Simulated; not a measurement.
**C2H9BOSi: a spread of methods and bases**

How do the results and run time of C2H9BOSi respond when the settings are drawn wide?

Method: the settings change from run to run; program: unnamed code, Gaussian basis.

### Step 1. The molecule

The geometry comes from an earlier relaxation with PBE0-D4 in a triple-zeta def2 set; it is a stationary point, not always the lowest conformer.

SMILES `B[SiH](C)OC`, 14 atoms, charge 0, spin multiplicity 1.

Atoms are counted from 1 here; the program's logs count them from 0.

Bond lengths: B1–Si2 2.004 Å, B1–H6 1.198 Å, B1–H7 1.195 Å, Si2–C3 1.876 Å, Si2–O4 1.653 Å, Si2–H8 1.502 Å, C3–H9 1.093 Å, C3–H10 1.093 Å, C3–H11 1.093 Å, O4–C5 1.405 Å, C5–H12 1.092 Å, C5–H13 1.097 Å, C5–H14 1.098 Å. Angles: Si2–B1–H6 119.4°, Si2–B1–H7 123.5°, H6–B1–H7 117.2°, B1–Si2–C3 111.7°, B1–Si2–O4 109.5°, B1–Si2–H8 108.5°, C3–Si2–O4 111.3°, C3–Si2–H8 107.3°, O4–Si2–H8 108.4°, Si2–C3–H9 111.0°, Si2–C3–H10 111.5°, Si2–C3–H11 110.1°, H9–C3–H10 108.1°, H9–C3–H11 107.8°, H10–C3–H11 108.2°, Si2–O4–C5 122.6°, O4–C5–H12 108.5°, O4–C5–H13 111.7° and more.

As a file:

```xyz
14
C2H9BOSi
B    -0.43465    1.47067    1.91838
Si    0.10074    0.55904    0.21600
C     1.49287   -0.66743    0.49549
O    -1.21929   -0.17369   -0.45758
C    -1.18706   -0.77366   -1.72805
H     0.38995    2.06879    2.54933
H    -1.54956    1.45993    2.34923
H     0.60743    1.59807   -0.74305
H     1.79726   -1.13607   -0.44376
H     1.19656   -1.45764    1.18928
H     2.36571   -0.15756    0.91196
H    -2.20640   -1.04688   -2.00830
H    -0.57497   -1.68356   -1.73085
H    -0.79158   -0.08911   -2.48930
```

### Step 2. SVWN5/cc-pVTZ-DK

This run has charge +1, multiplicity 2, restricted open-shell orbitals, atoms shaken by 0.15 Å.

in.yaml

```yaml
crystal:
  periodic: [false, false, false]
  atoms:
    - {symbol: B, position_ang: [-0.414981, 1.560781, 2.148808]}
    - {symbol: Si, position_ang: [0.404679, 0.492443, 0.390129]}
    - {symbol: C, position_ang: [1.463540, -0.683811, 0.612734]}
    - {symbol: O, position_ang: [-1.167790, -0.155145, -0.511292]}
    - {symbol: C, position_ang: [-1.038918, -0.648731, -2.052575]}
    - {symbol: H, position_ang: [0.456889, 2.150811, 2.368657]}
    - {symbol: H, position_ang: [-1.558137, 1.203206, 2.261399]}
    - {symbol: H, position_ang: [0.760301, 1.245899, -0.737781]}
    - {symbol: H, position_ang: [2.088078, -1.077465, -0.409461]}
    - {symbol: H, position_ang: [1.067332, -1.714229, 1.162958]}
    - {symbol: H, position_ang: [2.249456, 0.153656, 0.756246]}
    - {symbol: H, position_ang: [-1.997224, -1.142095, -1.879297]}
    - {symbol: H, position_ang: [-0.794693, -1.713089, -1.816759]}
    - {symbol: H, position_ang: [-0.699636, -0.293520, -2.622813]}
basis:
  gaussian: {orbitals: cc-pVTZ-DK}
total_charge: 1
magnetization: {spin_polarized: false, initial_magnetization: 1}
hamiltonian: {xc: {name: SVWN5}}
```

Run with:

```sh
dft run in.yaml --threads 4 --pin off --events-out ev --progress --plain --max-ram 10444MiB
```

Standard output:

```text
Functional definition: SVWN5
  name "SVWN5"
  cite "Dirac, Proc. Camb. Phil. Soc. 26, 376 (1930) doi:10.1017/S0305004100016108"
  cite "Slater, Phys. Rev. 81, 385 (1951) doi:10.1103/PhysRev.81.385"
  cite "Vosko, Wilk & Nusair, Can. J. Phys. 58, 1200 (1980) doi:10.1139/p80-159"
  exchange = slater_x
  correlation = vwn5_c
1519 factors; their error is unknown
mean field evaluation 1: about -12719.6263 eV, gradient 1.1e2 eV
mean field evaluation 2: about -12449.0440 eV, gradient 2.6e2 eV
mean field evaluation 4: about -12745.4159 eV, gradient 3.9e1 eV
mean field evaluation 8: about -12746.6308 eV, gradient 2.1e1 eV
mean field evaluation 16: about -12719.6267 eV, gradient 1.1e2 eV
mean field evaluation 32: about -12748.5175 eV, gradient 5.7e0 eV
mean field evaluation 64: about -12681.6050 eV, gradient 1.1e2 eV
mean field -12748.62208921 eV, -468.5032204521 hartree, gradient 1.8e-5 eV, S^2 0.750000; 7 other end points of the search recorded, 0 dependent functions left out
reference -12748.62213406 eV, -468.5032221004 hartree; 24, 23 occupied and 256, 257 virtual orbitals, 1519 factors
Total energy: -12748.62213406 eV, -468.5032221004 hartree
Relativity: scalar
```

Wall time 7.5 s (4 threads of Arm Neoverse V2, shared host); peak memory 0.57 GiB.

### Step 3. MP2/pcseg-2

Options: charge -1, multiplicity 2, atoms shaken by 0.08 Å, finite nuclei, the search for lower states set to light.

in.yaml

```yaml
crystal:
  periodic: [false, false, false]
  atoms:
    - {symbol: B, position_ang: [-0.420845, 1.508043, 1.903324]}
    - {symbol: Si, position_ang: [0.116587, 0.467280, 0.426227]}
    - {symbol: C, position_ang: [1.442900, -0.782041, 0.441414]}
    - {symbol: O, position_ang: [-1.226635, -0.166111, -0.389307]}
    - {symbol: C, position_ang: [-1.299981, -0.889514, -1.749000]}
    - {symbol: H, position_ang: [0.482067, 2.136789, 2.635684]}
    - {symbol: H, position_ang: [-1.573347, 1.485961, 2.321214]}
    - {symbol: H, position_ang: [0.541214, 1.630736, -0.648561]}
    - {symbol: H, position_ang: [1.838037, -0.997697, -0.537799]}
    - {symbol: H, position_ang: [1.269991, -1.450185, 1.127255]}
    - {symbol: H, position_ang: [2.313953, -0.053879, 1.006357]}
    - {symbol: H, position_ang: [-2.349866, -1.038656, -1.985578]}
    - {symbol: H, position_ang: [-0.518690, -1.762942, -1.760828]}
    - {symbol: H, position_ang: [-0.820495, -0.015805, -2.366146]}
basis:
  gaussian: {orbitals: pcseg-2, nuclear_model: gaussian}
total_charge: -1
magnetization: {spin_polarized: true, initial_magnetization: 1}
hamiltonian: {xc: {name: HF}}
correlation: {method: mp2}
scf: {lower_state_search: light}
output: {forces: true}
```

The command is unchanged.

Standard output (excerpt; [...] marks lines left out):

```text
Functional definition: HF
  name "HF"
  cite "Fock, Z. Phys. 61, 126 (1930) doi:10.1007/BF01340294"
  parent pbe
[...]
1628 factors; integrals over basis functions are off by at most 1.0e-3 eV
[...]
mean field -12774.14371957 eV, -469.4411230685 hartree, gradient 2.5e-6 eV, S^2 0.760426; 0 other end points of the search recorded, 0 dependent functions left out
9 core orbitals not correlated: weight in the atoms' cores, before any rotation towards them, 1.000 or more for the frozen orbitals, at most 0.000 for the correlated occupied ones
reference -12774.14371957 eV, -469.4411230685 hartree; 16, 15 occupied and 255, 256 virtual orbitals, 1628 factors
second order -22.72457646 eV of doubles, -0.00000000 eV of singles
[...]
Total energy: -12796.86829602 eV, -470.2762358500 hartree
Atom 0 at    -0.420845     1.508043     1.903324 Å, force     0.397528     0.888301     2.656323 eV/Å
[...]
Atom 4 at    -1.299981    -0.889514    -1.749000 Å, force     3.976708     3.319197     1.924472 eV/Å
Atom 5 at     0.482067     2.136789     2.635684 Å, force    -1.274305    -0.868684    -1.112903 eV/Å
Atom 6 at    -1.573347     1.485961     2.321214 Å, force     0.506528     0.105755    -0.142821 eV/Å
Atom 7 at     0.541214     1.630736    -0.648561 Å, force     0.282734    -1.316870     0.464053 eV/Å
Atom 8 at     1.838037    -0.997697    -0.537799 Å, force     0.102207    -0.732302    -0.019696 eV/Å
Atom 9 at     1.269991    -1.450185     1.127255 Å, force    -0.813249    -4.391920     3.184499 eV/Å
Atom 10 at     2.313953    -0.053879     1.006357 Å, force    -2.136771    -2.013534    -1.666961 eV/Å
Atom 11 at    -2.349866    -1.038656    -1.985578 Å, force     0.369031    -0.462263     0.080320 eV/Å
Atom 12 at    -0.518690    -1.762942    -1.760828 Å, force    -2.119226     1.285351    -0.072695 eV/Å
Atom 13 at    -0.820495    -0.015805    -2.366146 Å, force    -1.152303    -2.056514     0.259689 eV/Å
Dipole moment:     0.170384    -1.264163    -1.278917 e Å
```

It took 21 s on 4 threads of Arm Neoverse V2, shared host; peak memory 1.2 GiB.

Largest force 7.637 eV/Å, ⟨S²⟩ 0.760.

### Step 4. LC-wPBE/x2c-TZVPPall

This run has coordinates scaled by 0.92, the search for lower states set to off.

in.yaml

```yaml
crystal:
  periodic: [false, false, false]
  atoms:
    - {symbol: B, position_ang: [-0.399878, 1.353018, 1.764913]}
    - {symbol: Si, position_ang: [0.092682, 0.514314, 0.198718]}
    - {symbol: C, position_ang: [1.373445, -0.614038, 0.455855]}
    - {symbol: O, position_ang: [-1.121748, -0.159793, -0.420970]}
    - {symbol: C, position_ang: [-1.092096, -0.711767, -1.589805]}
    - {symbol: H, position_ang: [0.358756, 1.903286, 2.345388]}
    - {symbol: H, position_ang: [-1.425599, 1.343136, 2.161293]}
    - {symbol: H, position_ang: [0.558835, 1.470221, -0.683609]}
    - {symbol: H, position_ang: [1.653476, -1.045181, -0.408259]}
    - {symbol: H, position_ang: [1.100834, -1.341029, 1.094142]}
    - {symbol: H, position_ang: [2.176456, -0.144955, 0.839002]}
    - {symbol: H, position_ang: [-2.029891, -0.963129, -1.847637]}
    - {symbol: H, position_ang: [-0.528973, -1.548876, -1.592379]}
    - {symbol: H, position_ang: [-0.728258, -0.081980, -2.290156]}
basis:
  gaussian: {orbitals: x2c-TZVPPall}
hamiltonian: {xc: {name: LC-wPBE}}
scf: {lower_state_search: off}
output: {forces: true}
```

The command is unchanged.

Standard output (excerpt; [...] marks lines left out):

```text
Functional definition: LC-wPBE
  name "LC-wPBE"
  cite "Vydrov & Scuseria, J. Chem. Phys. 125, 234109 (2006) doi:10.1063/1.2409292"
  cite "Heyd & Scuseria, J. Chem. Phys. 120, 7274 (2004) doi:10.1063/1.1668634"
  cite "Ernzerhof & Perdew, J. Chem. Phys. 109, 3313 (1998) doi:10.1063/1.476928"
  cite "Perdew, Burke & Ernzerhof, Phys. Rev. Lett. 77, 3865 (1996) doi:10.1103/PhysRevLett.77.3865"
  parent pbe
[...]
1514 factors; their error is unknown
521 factors; integrals over basis functions are off by at most 2.2e-5 eV
[...]
mean field -12835.06497398 eV, -471.6799378742 hartree, gradient 5.3e-6 eV, S^2 0.000000; 0 other end points of the search recorded, 0 dependent functions left out
[...]
reference -12835.06497399 eV, -471.6799378745 hartree; 24, 24 occupied and 268, 268 virtual orbitals, 1514 factors
Total energy: -12835.06497399 eV, -471.6799378745 hartree
Relativity: scalar
[...]
Atom 6 at    -1.425599     1.343136     2.161293 Å, force    -2.638049     0.004562     1.087660 eV/Å
Atom 7 at     0.558835     1.470221    -0.683609 Å, force     0.900057     1.909482    -1.708295 eV/Å
Atom 8 at     1.653476    -1.045181    -0.408259 Å, force     1.084286    -1.618797    -3.142945 eV/Å
Atom 9 at     1.100834    -1.341029     1.094142 Å, force    -0.958528    -2.706899     2.361872 eV/Å
Atom 10 at     2.176456    -0.144955     0.839002 Å, force     2.980285     1.665231     1.399858 eV/Å
Atom 11 at    -2.029891    -0.963129    -1.847637 Å, force    -3.490908    -1.122530    -1.351285 eV/Å
Atom 12 at    -0.528973    -1.548876    -1.592379 Å, force     2.055620    -3.192504    -0.231989 eV/Å
Atom 13 at    -0.728258    -0.081980    -2.290156 Å, force     1.329218     2.221612    -2.784747 eV/Å
Dipole moment:     0.140501    -0.180696    -0.113288 e Å
Checks for a lower state left out: stability, starts, cluster_reference, orbital_swaps, neighbouring_geometries, increment
```

Wall time 3.5 s (4 threads of Arm Neoverse V2, shared host); peak memory 0.6 GiB.

Largest force 5.144 eV/Å, dipole 1.23 D.

### Step 5. B3LYP/cc-pVTZ-DK

This run has charge -1, multiplicity 2, restricted open-shell orbitals, atoms shaken by 0.08 Å, D3(BJ) with three-body dispersion, the search for lower states set to light.

in.yaml

```yaml
crystal:
  periodic: [false, false, false]
  atoms:
    - {symbol: B, position_ang: [-0.459094, 1.530928, 1.827849]}
    - {symbol: Si, position_ang: [0.215334, 0.503105, 0.275488]}
    - {symbol: C, position_ang: [1.480000, -0.810678, 0.438307]}
    - {symbol: O, position_ang: [-1.256713, -0.058653, -0.315112]}
    - {symbol: C, position_ang: [-0.987247, -0.816197, -1.601650]}
    - {symbol: H, position_ang: [0.483542, 2.080000, 2.551295]}
    - {symbol: H, position_ang: [-1.764301, 1.527909, 2.447522]}
    - {symbol: H, position_ang: [0.534152, 1.781274, -0.562485]}
    - {symbol: H, position_ang: [1.657620, -1.118723, -0.354092]}
    - {symbol: H, position_ang: [1.195358, -1.397766, 1.305888]}
    - {symbol: H, position_ang: [2.307999, -0.135689, 0.988188]}
    - {symbol: H, position_ang: [-2.005978, -1.051582, -2.010321]}
    - {symbol: H, position_ang: [-0.599545, -1.819077, -1.571040]}
    - {symbol: H, position_ang: [-0.842540, -0.076469, -2.496625]}
basis:
  gaussian: {orbitals: cc-pVTZ-DK}
total_charge: -1
magnetization: {spin_polarized: false, initial_magnetization: 1}
hamiltonian: {xc: {name: B3LYP}, dispersion: d3bjatm}
scf: {lower_state_search: light}
```

Launched as before.

Standard output (excerpt; [...] marks lines left out):

```text
Functional definition: B3LYP
  name "B3LYP"
  cite "Stephens, Devlin, Chabalowski & Frisch, J. Phys. Chem. 98, 11623 (1994) doi:10.1021/j100096a001"
  cite "Becke, Phys. Rev. A 38, 3098 (1988) doi:10.1103/PhysRevA.38.3098"
  cite "Lee, Yang & Parr, Phys. Rev. B 37, 785 (1988) doi:10.1103/PhysRevB.37.785"
  cite "Vosko, Wilk & Nusair, Can. J. Phys. 58, 1200 (1980) doi:10.1139/p80-159"
[...]
1535 factors; their error is unknown
[...]
mean field -12840.44543017 eV, -471.8776659922 hartree, gradient 4.6e-5 eV, S^2 0.750000; 2 other end points of the search recorded, 0 dependent functions left out
reference -12840.44576424 eV, -471.8776782690 hartree; 25, 24 occupied and 255, 256 virtual orbitals, 1535 factors
Total energy: -12840.95548532 eV, -471.8964101733 hartree
Relativity: scalar
```

Run time: 8 s. Hardware: 4 threads of Arm Neoverse V2, shared host; peak memory 0.78 GiB.

(Continued in part 2 of 2.)
